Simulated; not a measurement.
**IrC6: one candidate of a structure search**

Aim: relax a trial structure of IrC6 and see where it ends.

Program: an electronic-structure code. Level of theory: DFT PBE, scalar-relativistic, plane waves, PAW. These are calculated values, not measurements.

## Step 1: The starting structure

The structure is cubic, space group Pm-3m (No. 221). Conventional cell: a = 4.451 Å, b = 4.451 Å, c = 4.451 Å, α = 90.00°, β = 90.00°, γ = 90.00°. Ir (site symmetry m-3m) has 24 C at 3.27 Å as nearest neighbours. C (site symmetry 4mm) is surrounded by 5 C at 1.77 to 1.90 Å.

Structure file:

```cif
data_structure
_symmetry_space_group_name_H-M 'P 1'
_symmetry_Int_Tables_number 1
_cell_length_a 4.4510
_cell_length_b 4.4510
_cell_length_c 4.4510
_cell_angle_alpha 90.000
_cell_angle_beta 90.000
_cell_angle_gamma 90.000
_cell_volume 88.18
loop_
_atom_site_label
_atom_site_type_symbol
_atom_site_fract_x
_atom_site_fract_y
_atom_site_fract_z
_atom_site_occupancy
Ir1 Ir 0.00000 0.00000 0.00000 1
C1 C 0.19851 0.50000 0.50000 1
C2 C 0.50000 0.80149 0.50000 1
C3 C 0.50000 0.19851 0.50000 1
C4 C 0.80149 0.50000 0.50000 1
C5 C 0.50000 0.50000 0.19851 1
C6 C 0.50000 0.50000 0.80149 1
```

Recipe of the guess: species swapped into a database cell of TmB6 (Pm-3m, No. 221), with Ir on the Tm sites and C on the B sites. Lengths come from tabulated atomic sizes and are only a guess.

## Step 2: The guess as it stands, on a coarse mesh

input.yaml

```yaml
crystal:
  lattice:
    - [4.45103661, 0.0, 0.0]
    - [0.0, 4.45103661, 0.0]
    - [0.0, 0.0, 4.45103661]
  atoms:
    - { symbol: Ir, position: [0.0, 0.0, 0.0] }
    - { symbol: C, position: [0.198512, 0.5, 0.5] }
    - { symbol: C, position: [0.5, 0.801488, 0.5] }
    - { symbol: C, position: [0.5, 0.198512, 0.5] }
    - { symbol: C, position: [0.801488, 0.5, 0.5] }
    - { symbol: C, position: [0.5, 0.5, 0.198512] }
    - { symbol: C, position: [0.5, 0.5, 0.801488] }
basis:
  ecutwfc: 420
kpoints:
  mp_grid: { grid: [4, 4, 4] }
hamiltonian:
  xc: pbe
scf:
  occupations: { method: gaussian, width: 0.1 }
  lower_state_search: "off"
output:
  forces: true
  stress: true
  eigenvalues: true
```

Started as:

```console
$ dft run input.yaml --threads 1 --pin off --max-ram 2048MiB --backend cpu --events-out ev --progress --plain --runs-dir out
```

The log of the run, cut to the lines that bear on the results:

```text
[...]
SCF converged after 8 iterations
Free energy (F): -13414.465119 eV
[...]
E sigma→0 (E₀):  -13414.451397 eV
Entropy (-TS):   -0.027445 eV (-3.921 meV/atom)
Fermi energy:    7.629221 eV
[...]
--- Forces (eV/Å), atoms counted from 1 ---
  atom   1  Ir    -0.00000000     0.00000000     0.00000000
  atom   2  C     -0.42382709    -0.00000000     0.00000000
  atom   3  C     -0.00000000     0.42382709     0.00000000
  atom   4  C      0.00000000    -0.42382709     0.00000000
  atom   5  C      0.42382709     0.00000000     0.00000000
  atom   6  C     -0.00000000    -0.00000000    -0.42382709
  atom   7  C     -0.00000000    -0.00000000     0.42382709
[...]
--- Stress (GPa, compression-positive) ---
      -27.875070      -0.000000       0.000000
       -0.000000     -27.875070       0.000000
       -0.000000       0.000000     -27.875070
  P = ⅓ Tr σ = -27.8751 GPa (-278.751 kbar)
--- Band table (eV; the first three rows and the last of 10) ---
  k-point 0: bands = ["-82.6156", "-39.5606", "-39.5606", "-39.5606", "-10.6490", "-3.2275", "-3.2275", "-3.2275", "-3.1974", "-3.1974", "-1.7128", "3.9589", "3.9589", "3.9589", "6.7562", "6.7562", "6.7562", "6.9817", "6.9817", "7.4022", "7.4539", "7.4539", "7.4539", "8.5060", "8.5060", [...]
[...]
```

It took 2.1 s on 1 thread of Arm Neoverse V1, shared host; peak memory 0.31 GiB.

From the probe: pressure -27.9 GPa, largest force 0.42 eV/Å, gap on this mesh none (metal). A guess like this is first relaxed loosely on the coarse mesh.

## Step 3: A loose first relaxation

Edit input.yaml of step 2 so:

```diff
@@ -26 +26,6 @@
   eigenvalues: true
+relax:
+  adjacent_minimum: "off"
+  f_tol: 0.04
+  max_steps: 70
+  cell: { stress_tol: 0.4 }
```

Started as:

```console
$ dft run input.yaml --threads 1 --pin off --max-ram 2048MiB --backend cpu --events-out ev --progress --plain --runs-dir out
```

The log of the run:

```text
Warning: RAYON_NUM_THREADS=1 ignored (pool sized by the plan → 1); use --threads N
Engine: dft, aarch64-unknown-linux-gnu
Pseudopotentials: kind: paw
Pseudopotential: Ir, paw, valence charge 17, recommended cutoff 420 eV (normal), Ir.paw
Pseudopotential: C, paw, valence charge 4, recommended cutoff 420 eV (normal), C.paw
Functional definition: PBE
  parameter kappa = 0.804
  parameter beta = 0.06672455060314922
  exchange = pbe_x(kappa = kappa, mu = beta*pi^2/3)
  correlation = pbe_c(beta = beta)
Crystal: 7 atoms, lattice volume = 88.183 Å³
Basis set: ecut = 420 eV, 1743 PW (Γ), exchange–correlation on 60×60×60 points (8 copies of the dense FFT grid, shifted against one another)
Bands: 28, of which v1, the nominal top of the filled ones, is band 21 counted from 1 (20 counted from 0)
Symmetry: 48 space group operations
Space group: Pm-3m (ITA 221), of the structure as read, at distance tolerance 4.5e-5 Å
k-points: 10 of 64
Non-local potential: Ir, projectors of the file, l = 0: 3, l = 1: 2, l = 2: 2, l = 3: 1
Non-local potential: C, projectors of the file, l = 0: 2, l = 1: 2, l = 2: 1
PAW form: soft (Blöchl's): semilocal exchange-correlation on the pseudo side does not see the compensation charge
PAW one-centre angular grid: Ir, 590 points (default); XC on 64 Gauss nodes
PAW one-centre angular grid: C, 110 points (default); XC on 64 Gauss nodes
Initial density: superposition of atomic densities (neutral atoms: chi_scale 0, normalization atom), corrected by the library's trained network
Initial wavefunctions: pseudopotential atomic-orbital guess
Functional: x = pbe(κ = 0.804, μ = 0.2195149727645171), c = pbe(β = 0.06672455060314922)
SCF iter   1: F=—  HF=-13414.496062 eV  |F-HF|=—  |Δ(HF+E_count)|=         —  Δρ=2.26e-2  dr2=5.18e-1  ethr=1.77e-3  ⟨swp⟩=4.3  Hψ=1045  notcnv=0
preconditioner: auto → Kerker (q_TF=auto, 2.401 Å⁻¹)  [metal: Δε(μ)=0.087 eV  Ē_g=7.788 eV  σ=0.100 eV  W_gap=0.46  n_scr=18 (ndim 8)  ℏωp=22.7 eV  f_vac=0.000  D(μ)=3.94/eV (n_scr^D=32)]
SCF iter   2: F=—  HF=-13414.471302 eV  |F-HF|=—  |Δ(HF+E_count)|=   2.48e-2  Δρ=1.06e-2  dr2=1.01e-1  ethr=1.26e-3  ⟨swp⟩=1.0  Hψ=360  notcnv=0
SCF iter   3: F=—  HF=-13414.464905 eV  |F-HF|=—  |Δ(HF+E_count)|=   6.40e-3  Δρ=1.11e-3  dr2=1.78e-3  ethr=2.47e-4  ⟨swp⟩=1.0  Hψ=268  notcnv=0
SCF iter   4: F=—  HF=-13414.465048 eV  |F-HF|=—  |Δ(HF+E_count)|=   1.43e-4  Δρ=6.12e-4  dr2=7.83e-4  ethr=4.35e-6  ⟨swp⟩=2.1  Hψ=406  notcnv=0
SCF iter   5: F=—  HF=-13414.465028 eV  |F-HF|=—  |Δ(HF+E_count)|=   2.04e-5  Δρ=2.84e-4  dr2=1.66e-4  ethr=1.91e-6  ⟨swp⟩=1.0  Hψ=268  notcnv=0
SCF iter   6: F=—  HF=-13414.465025 eV  |F-HF|=—  |Δ(HF+E_count)|=   2.51e-6  Δρ=4.14e-5  dr2=3.22e-6  ethr=4.04e-7  ⟨swp⟩=1.0  Hψ=268  notcnv=0
SCF iter   7: F=—  HF=-13414.465119 eV  |F-HF|=—  |Δ(HF+E_count)|=   9.40e-5  Δρ=4.31e-6  dr2=1.92e-8  ethr=2.44e-10  ⟨swp⟩=6.7  Hψ=1116  notcnv=0
SCF iter   8: F=-13414.465119 eV  HF=-13414.465119 eV  |F-HF|=6.18e-10  |Δ(HF+E_count)|=   1.55e-8  Δρ=1.03e-6  dr2=1.36e-9  ethr=4.68e-11  ⟨swp⟩=2.0  Hψ=837  notcnv=0
SCF 1 converged in 8 iterations: F = -13414.465119 eV  dr2 = 1.36e-9
relax step   1: F+E_penalty+E_count = -13414.46511934 eV  Δ(F+E_penalty+E_count) = +0.000e0 eV  max|allowed force component| = 4.238e-1 eV/Å  Δτ_max = 0.0000 Å  P = -27.875 GPa  Ω = 88.183 Å³  (8 SCF iters, dr2 threshold 1.00e-7 eV, accepted)
Crystal: 7 atoms, lattice volume = 75.905 Å³
Basis set: ecut = 420 eV, 1503 PW (Γ), exchange–correlation on 60×60×60 points (8 copies of the dense FFT grid, shifted against one another)
Initial density: handed on by an earlier stage of this run
Initial wavefunctions: those handed on with the density
iter 1 solved again at ethr=1.95e-4 eV; its pass at ethr=3.10e-3 eV (dr2=8.00e-2 eV) is discarded
SCF iter   1: F=—  HF=-13416.749958 eV  |F-HF|=—  |Δ(HF+E_count)|=         —  Δρ=1.09e-2  dr2=7.90e-2  ethr=1.95e-4  ⟨swp⟩=1.0  Hψ=1574  notcnv=0
preconditioner: auto → Kerker (q_TF=auto, 2.462 Å⁻¹)  [metal: Δε(μ)=0.087 eV  Ē_g=8.710 eV  σ=0.100 eV  W_gap=0.43  n_scr=18 (ndim 8)  ℏωp=24.5 eV  f_vac=0.000  D(μ)=5.86/eV (n_scr^D=80)]
SCF iter   2: F=—  HF=-13416.742196 eV  |F-HF|=—  |Δ(HF+E_count)|=   7.76e-3  Δρ=6.57e-3  dr2=3.16e-2  ethr=1.93e-4  ⟨swp⟩=1.0  Hψ=280  notcnv=0
SCF iter   3: F=—  HF=-13416.735179 eV  |F-HF|=—  |Δ(HF+E_count)|=   7.02e-3  Δρ=8.91e-4  dr2=6.78e-4  ethr=7.71e-5  ⟨swp⟩=2.5  Hψ=437  notcnv=0
SCF iter   4: F=—  HF=-13416.735498 eV  |F-HF|=—  |Δ(HF+E_count)|=   3.19e-4  Δρ=1.72e-4  dr2=1.50e-5  ethr=1.65e-6  ⟨swp⟩=2.9  Hψ=450  notcnv=0
SCF iter   5: F=—  HF=-13416.735511 eV  |F-HF|=—  |Δ(HF+E_count)|=   1.23e-5  Δρ=5.14e-5  dr2=2.34e-6  ethr=3.67e-8  ⟨swp⟩=2.2  Hψ=382  notcnv=0
SCF iter   6: F=-13416.735513 eV  HF=-13416.735513 eV  |F-HF|=7.57e-8  |Δ(HF+E_count)|=   1.88e-6  Δρ=1.28e-5  dr2=1.17e-7  ethr=1.71e-9  ⟨swp⟩=5.6  Hψ=1155  notcnv=0
SCF 2 converged in 6 iterations: F = -13416.735513 eV  dr2 = 1.17e-7
relax step   2: F+E_penalty+E_count = -13416.73551260 eV  Δ(F+E_penalty+E_count) = -2.270e0 eV  max|allowed force component| = 1.212e0 eV/Å  Δτ_max = 0.0210 Å  P = -26.106 GPa  Ω = 75.905 Å³  energy of the carried Pulay correction = +2.238e-2 eV  (6 SCF iters, dr2 threshold 7.00e-7 eV, accepted)
Crystal: 7 atoms, lattice volume = 64.816 Å³
Basis set: ecut = 420 eV, 1309 PW (Γ), exchange–correlation on 60×60×60 points (8 copies of the dense FFT grid, shifted against one another)
iter 1 solved again at ethr=1.73e-3 eV; its pass at ethr=3.10e-3 eV (dr2=7.09e-1 eV) is discarded
SCF iter   1: F=—  HF=-13419.370742 eV  |F-HF|=—  |Δ(HF+E_count)|=         —  Δρ=3.33e-2  dr2=7.05e-1  ethr=1.73e-3  ⟨swp⟩=1.0  Hψ=1694  notcnv=0
preconditioner: auto → Kerker (q_TF=auto, 2.528 Å⁻¹)  [metal: Δε(μ)=0.067 eV  Ē_g=9.702 eV  σ=0.100 eV  W_gap=0.34  n_scr=18 (ndim 8)  ℏωp=26.5 eV  f_vac=0.000  D(μ)=2.71/eV (n_scr^D=26)]
SCF iter   2: F=—  HF=-13419.228945 eV  |F-HF|=—  |Δ(HF+E_count)|=   1.42e-1  Δρ=1.79e-2  dr2=2.04e-1  ethr=1.72e-3  ⟨swp⟩=2.0  Hψ=333  notcnv=0
SCF iter   3: F=—  HF=-13419.159550 eV  |F-HF|=—  |Δ(HF+E_count)|=   6.94e-2  Δρ=2.21e-3  dr2=3.05e-3  ethr=4.97e-4  ⟨swp⟩=2.1  Hψ=500  notcnv=0
SCF iter   4: F=—  HF=-13419.159612 eV  |F-HF|=—  |Δ(HF+E_count)|=   6.19e-5  Δρ=6.67e-4  dr2=3.95e-4  ethr=7.44e-6  ⟨swp⟩=2.5  Hψ=448  notcnv=0
SCF iter   5: F=—  HF=-13419.159591 eV  |F-HF|=—  |Δ(HF+E_count)|=   2.18e-5  Δρ=1.24e-4  dr2=8.31e-6  ethr=9.63e-7  ⟨swp⟩=3.0  Hψ=464  notcnv=0
SCF iter   6: F=—  HF=-13419.159593 eV  |F-HF|=—  |Δ(HF+E_count)|=   2.30e-6  Δρ=3.84e-5  dr2=7.59e-7  ethr=1.71e-9  ⟨swp⟩=5.9  Hψ=1208  notcnv=0
SCF iter   7: F=-13419.159593 eV  HF=-13419.159593 eV  |F-HF|=5.99e-9  |Δ(HF+E_count)|=   3.30e-7  Δρ=6.09e-6  dr2=2.55e-8  ethr=1.71e-9  ⟨swp⟩=3.9  Hψ=779  notcnv=0
SCF 3 converged in 7 iterations: F = -13419.159593 eV  dr2 = 2.55e-8
relax step   3: F+E_penalty+E_count = -13419.15959330 eV  Δ(F+E_penalty+E_count) = -2.424e0 eV  max|allowed force component| = 5.920e-1 eV/Å  Δτ_max = 0.0668 Å  P = -23.711 GPa  Ω = 64.816 Å³  energy of the carried Pulay correction = +4.569e-2 eV  (7 SCF iters, dr2 threshold 7.00e-7 eV, accepted)
[... 13 lines left out ...]
relax step   4: F+E_penalty+E_count = -13419.28980789 eV  Δ(F+E_penalty+E_count) = -1.302e-1 eV  max|allowed force component| = 4.797e0 eV/Å  Δτ_max = 0.0436 Å  P = +19.364 GPa  Ω = 54.903 Å³  energy of the carried Pulay correction = +6.959e-2 eV  (8 SCF iters, dr2 threshold 7.00e-7 eV, accepted)
[... 9 lines left out ...]
relax step   5: F+E_penalty+E_count = -13419.90300903 eV  Δ(F+E_penalty+E_count) = -6.132e-1 eV  max|allowed force component| = 1.122e0 eV/Å  Δτ_max = 0.0687 Å  P = +0.569 GPa  Ω = 55.938 Å³  energy of the carried Pulay correction = +6.694e-2 eV  (6 SCF iters, dr2 threshold 7.00e-7 eV, accepted)
[... 13 lines left out ...]
relax step   6: F+E_penalty+E_count = -13419.94336280 eV  Δ(F+E_penalty+E_count) = -4.035e-2 eV  max|allowed force component| = 3.145e-1 eV/Å  Δτ_max = 0.0219 Å  P = -0.936 GPa  Ω = 56.724 Å³  energy of the carried Pulay correction = +6.495e-2 eV  (6 SCF iters, dr2 threshold 7.00e-7 eV, accepted)
[... 11 lines left out ...]
relax step   7: F+E_penalty+E_count = -13419.94959129 eV  Δ(F+E_penalty+E_count) = -6.228e-3 eV  max|allowed force component| = 1.695e-2 eV/Å  Δτ_max = 0.0051 Å  P = -0.092 GPa  Ω = 56.407 Å³  energy of the carried Pulay correction = +6.575e-2 eV  (6 SCF iters, dr2 threshold 7.00e-7 eV, accepted)
[... 12 lines left out ...]
relax step   8: F+E_penalty+E_count = -13419.92664584 eV  Δ(F+E_penalty+E_count) = +2.295e-2 eV  max|allowed force component| = 1.421e-2 eV/Å  Δτ_max = 0.0000 Å  P = -0.445 GPa  Ω = 56.407 Å³  stress off target by 4.45e-1 GPa  SCF on the basis re-selected at this cell (its energy is not comparable with the rows above)  (6 SCF iters)
[... 14 lines left out ...]
relax step   9: F+E_penalty+E_count = -13419.92722733 eV  Δ(F+E_penalty+E_count) = -5.815e-4 eV  max|allowed force component| = 2.495e-4 eV/Å  Δτ_max = 0.0004 Å  P = +0.028 GPa  Ω = 56.301 Å³  energy of the carried Pulay correction = +4.268e-4 eV  (6 SCF iters, dr2 threshold 4.94e-7 eV, accepted)
iter 1 solved again at ethr=6.69e-7 eV; its pass at ethr=3.10e-3 eV (dr2=2.74e-4 eV) is discarded
SCF iter   1: F=—  HF=-13419.926468 eV  |F-HF|=—  |Δ(HF+E_count)|=         —  Δρ=2.52e-5  dr2=7.13e-8  ethr=6.69e-7  ⟨swp⟩=3.0  Hψ=1728  notcnv=0
eigensolver tolerance schedule: the retry pair's looser diagonalisation over-reported the residual by 3846.14 of it (diagonalisation noise at 4.90 of the residual, at the tolerance the schedule requests for it); recorded, not acted on — ethr = c·dr2/N_el stays at c = 1.0e-1
SCF iter   2: F=—  HF=-13419.926367 eV  |F-HF|=—  |Δ(HF+E_count)|=   1.00e-4  Δρ=1.35e-5  dr2=1.73e-8  ethr=1.74e-10  ⟨swp⟩=3.0  Hψ=607  notcnv=0
iter 3 did not close the SCF: its close was put off for the readings that it lacked (scf_convergence_deferred on its scf_iter line)
SCF iter   3: F=-13419.926367 eV  HF=-13419.926367 eV  |F-HF|=2.55e-10  |Δ(HF+E_count)|=   3.09e-8  Δρ=1.17e-6  dr2=1.27e-10  ethr=4.23e-11  ⟨swp⟩=2.1  Hψ=393  notcnv=0
iter 4 did not close the SCF: its close was put off for the readings that it lacked (scf_convergence_deferred on its scf_iter line)
SCF iter   4: F=-13419.926367 eV  HF=-13419.926367 eV  |F-HF|=1.82e-11  |Δ(HF+E_count)|=  2.42e-10  Δρ=3.85e-7  dr2=1.56e-11  ethr=1.00e-12  ⟨swp⟩=2.1  Hψ=384  notcnv=0
iter 5 did not close the SCF: its close was put off for the readings that it lacked (scf_convergence_deferred on its scf_iter line)
SCF iter   5: F=-13419.926367 eV  HF=-13419.926367 eV  |F-HF|=1.09e-11  |Δ(HF+E_count)|=  2.55e-11  Δρ=2.66e-8  dr2=1.30e-13  ethr=1.00e-12  ⟨swp⟩=1.0  Hψ=280  notcnv=0
iter 6 did not close the SCF: its close was put off for the readings that it lacked (scf_convergence_deferred on its scf_iter line)
SCF iter   6: F=-13419.926367 eV  HF=-13419.926367 eV  |F-HF|=3.64e-12  |Δ(HF+E_count)|=  9.09e-12  Δρ=4.71e-9  dr2=5.68e-15  ethr=1.00e-12  ⟨swp⟩=1.0  Hψ=280  notcnv=0
SCF iter   7: F=-13419.926367 eV  HF=-13419.926367 eV  |F-HF|=1.09e-11  |Δ(HF+E_count)|=  1.09e-11  Δρ=9.69e-10  dr2=2.90e-16  ethr=1.00e-12  ⟨swp⟩=1.4  Hψ=612  notcnv=0
SCF 10 converged in 7 iterations: F = -13419.926367 eV  dr2 = 2.90e-16
relax step  10: F+E_penalty+E_count = -13419.92636738 eV  Δ(F+E_penalty+E_count) = +8.600e-4 eV  max|allowed force component| = 4.006e-4 eV/Å  Δτ_max = 0.0000 Å  P = +0.019 GPa  Ω = 56.301 Å³  stress off target by 1.86e-2 GPa  SCF on the basis re-selected at this cell (its energy is not comparable with the rows above)  (7 SCF iters)
basis re-selected at this cell: Δ(F+E_penalty+E_count) = +8.600e-4 eV, ΔP = -0.010 GPa vs the last step (what re-selecting the basis moved, of the pressure what is left beyond the Pulay correction that the steps carried, after the strain that the cell walked since its last selection, with what the two solves' SCF thresholds leave and, on support functions, any second-order correction that the steps lacked; it is no measure of the basis error at this ecutwfc). This SCF's stress stands 1.86e-2 GPa from its target on what of the cell is left free (relax.cell.stress_tol is 4.00e-1 GPa) and its largest allowed force component is 4.01e-4 eV/Å (relax.f_tol is 4.00e-2 eV/Å): within both
SCF converged after 7 iterations
Free energy (F): -13419.926367 eV
Harris-Foulkes:  -13419.926367 eV  (|F-HF|=1.09e-11)
Internal energy: -13419.917030 eV  (E = F + TS)
E sigma→0 (E₀):  -13419.921699 eV
Entropy (-TS):   -0.009337 eV (-1.334 meV/atom)
Fermi energy:    15.378594 eV
--- Per-component energies (eV) ---
  E_band       = -117.626048
  E_kinetic    = 1164.409342
  E_local      = -1973.736478  (includes V_loc(G=0)·N_el)
  E_nonlocal   = 235.095419
  E_hartree    = 689.749095
  E_xc         = -551.271479
  E_vxc        = -651.137145  (∫ρ·V_xc dr)
  E_paw        = -9818.373450  (= ΣΔE_a)
  E_vpaw       = -271.755516  (= ΣTr[D̂ρ^β])
  E_aug_tail   = 0.000141  (compensation charges beyond the density's cutoff)
  E_ewald      = -3165.789619
  E_smearing   = -0.009337  (= −TS)
  E_closure    = 0.000000  (closes the sum)
  Σ components = -13419.926367   (vs F -13419.926367, Δ=0.00e0)
--- Forces (eV/Å), atoms counted from 1 ---
  atom   1  Ir     0.00000000     0.00000000     0.00000000
  atom   2  C     -0.00040062     0.00000000    -0.00000000
  atom   3  C      0.00000000     0.00040062    -0.00000000
  atom   4  C     -0.00000000    -0.00040062     0.00000000
  atom   5  C      0.00040062     0.00000000     0.00000000
  atom   6  C      0.00000000     0.00000000    -0.00040062
  atom   7  C     -0.00000000    -0.00000000     0.00040062
  max |Σ_I F_I| component: 2.77e-17 eV/Å
--- Stress (GPa, compression-positive) ---
        0.018591       0.000000       0.000000
        0.000000       0.018591      -0.000000
        0.000000      -0.000000       0.018591
  P = ⅓ Tr σ = 0.0186 GPa (0.186 kbar)
--- Band table (eV; the first three rows and the last of 10) ---
  k-point 0: bands = ["-75.3870", "-32.4098", "-32.4098", "-32.4098", "-7.7966", "0.4207", "0.4207", "1.2369", "1.5968", "1.5968", "1.5968", "10.0744", "10.0744", "10.0744", "11.9489", "11.9489", "11.9489", "13.2684", "13.2684", "14.6025", "14.7063", "14.7063", "14.7063", "16.0111", "16.0111", "16.0111", "20.6464", "20.6464"]
  k-point 1: bands = ["-75.3869", "-32.4138", "-32.4094", "-32.4094", "-7.5540", "-1.5318", "0.4949", "1.0675", "1.8063", "1.8063", "4.1847", "8.3307", "8.3307", "10.2752", "10.5651", "12.9062", "12.9062", "13.3424", "13.9448", "14.2967", "14.6827", "14.6827", "14.8399", "17.6998", "18.2159", "18.2159", "18.8817", "20.6587"]
  k-point 2: bands = ["-75.3869", "-32.4179", "-32.4090", "-32.4090", "-7.2560", "-2.6426", "0.5724", "1.1643", "2.0538", "2.0538", "5.6917", "7.2957", "7.2957", "9.8196", "10.5149", "12.5024", "12.5024", "13.2610", "13.8589", "14.5110", "15.7742", "16.0318", "16.0318", "16.5577", "19.5763", "20.6688", "20.8465", "21.0032"]
  k-point 9: bands = ["-75.3867", "-32.4161", "-32.4161", "-32.4161", "-6.2458", "-2.0326", "-2.0326", "-2.0326", "5.1043", "5.1043", "5.1043", "6.8584", "6.8584", "6.8584", "14.4320", "14.4320", "14.4320", "14.6034", "14.6488", "14.6488", "16.3364", "16.3364", "16.3364", "16.5139", "16.5139", "18.9351", "18.9351", "18.9351"]
--- Relaxed structure (8 steps of the walk, 8 accepted, 2 SCFs on fresh bases) ---
  F+E_penalty+E_count = -13419.92636738 eV   max|allowed force component| = 4.006e-4 eV/Å   (the final SCF, on the basis selected at the relaxed cell)
  cell:  # Å, volume = 56.3007 Å³
    - [3.8326988412693352, 4.574083617919685e-33, 5.039516687813267e-33]
    - [5.111739060727788e-33, 3.8326988412693352, 7.703719777548943e-34]
    - [5.296307347064899e-33, 0.0, 3.8326988412693352]
  atoms:
    - { symbol: Ir, position: [-2.115702727989874e-18, -1.3362333018883427e-18, -4.4541110062944755e-19] }
    - { symbol: C, position: [0.18075068437487843, 0.5, 0.5] }
    - { symbol: C, position: [0.5, 0.8192493156251216, 0.5] }
    - { symbol: C, position: [0.5, 0.18075068437487843, 0.5] }
    - { symbol: C, position: [0.8192493156251216, 0.5, 0.5] }
    - { symbol: C, position: [0.5, 0.5, 0.1807506843748784] }
    - { symbol: C, position: [0.5, 0.5, 0.8192493156251215] }
```

It took 16 s on 1 thread of Arm Neoverse V1, shared host; peak memory 0.33 GiB.

Step by step:

| step | E - E(step 1) (eV/cell) | largest force component (eV/Å) | pressure (GPa) | volume (Å³) |
| --- | --- | --- | --- | --- |
| 1 | 0.0000 | 0.4238 | -27.88 | 88.18 |
| 2 | -2.2704 | 1.2117 | -26.11 | 75.90 |
| 3 | -4.6945 | 0.5920 | -23.71 | 64.82 |
| 4 | -4.8247 | 4.7968 | 19.36 | 54.90 |
| 5 | -5.4379 | 1.1219 | 0.57 | 55.94 |
| 6 | -5.4782 | 0.3145 | -0.94 | 56.72 |
| 7 | -5.4845 | 0.0169 | -0.09 | 56.41 |
| 8 | -5.4615 | 0.0142 | -0.44 | 56.41 |
| 9 | -5.4621 | 0.0002 | 0.03 | 56.30 |
| 10 | -5.4612 | 0.0004 | 0.02 | 56.30 |

Step 1 is the start. Steps 8, 10 each repeat the geometry before them on a plane-wave basis chosen anew, so the energy can jump there without any move.

|  | before | after | change |
| --- | --- | --- | --- |
| a (Å) | 4.451 | 3.833 | -13.9 % |
| b (Å) | 4.451 | 3.833 | -13.9 % |
| c (Å) | 4.451 | 3.833 | -13.9 % |
| volume (Å³/atom) | 12.60 | 8.04 | -36.2 % |
| shortest distance (Å) | 1.767 | 1.386 | -21.6 % |
| space group (0.01 Å) | Pm-3m | Pm-3m | same |

Forces and stress were held to the start's 48 operations: a distortion of lower symmetry was not tested.

(Continued in part 2 of 2.)
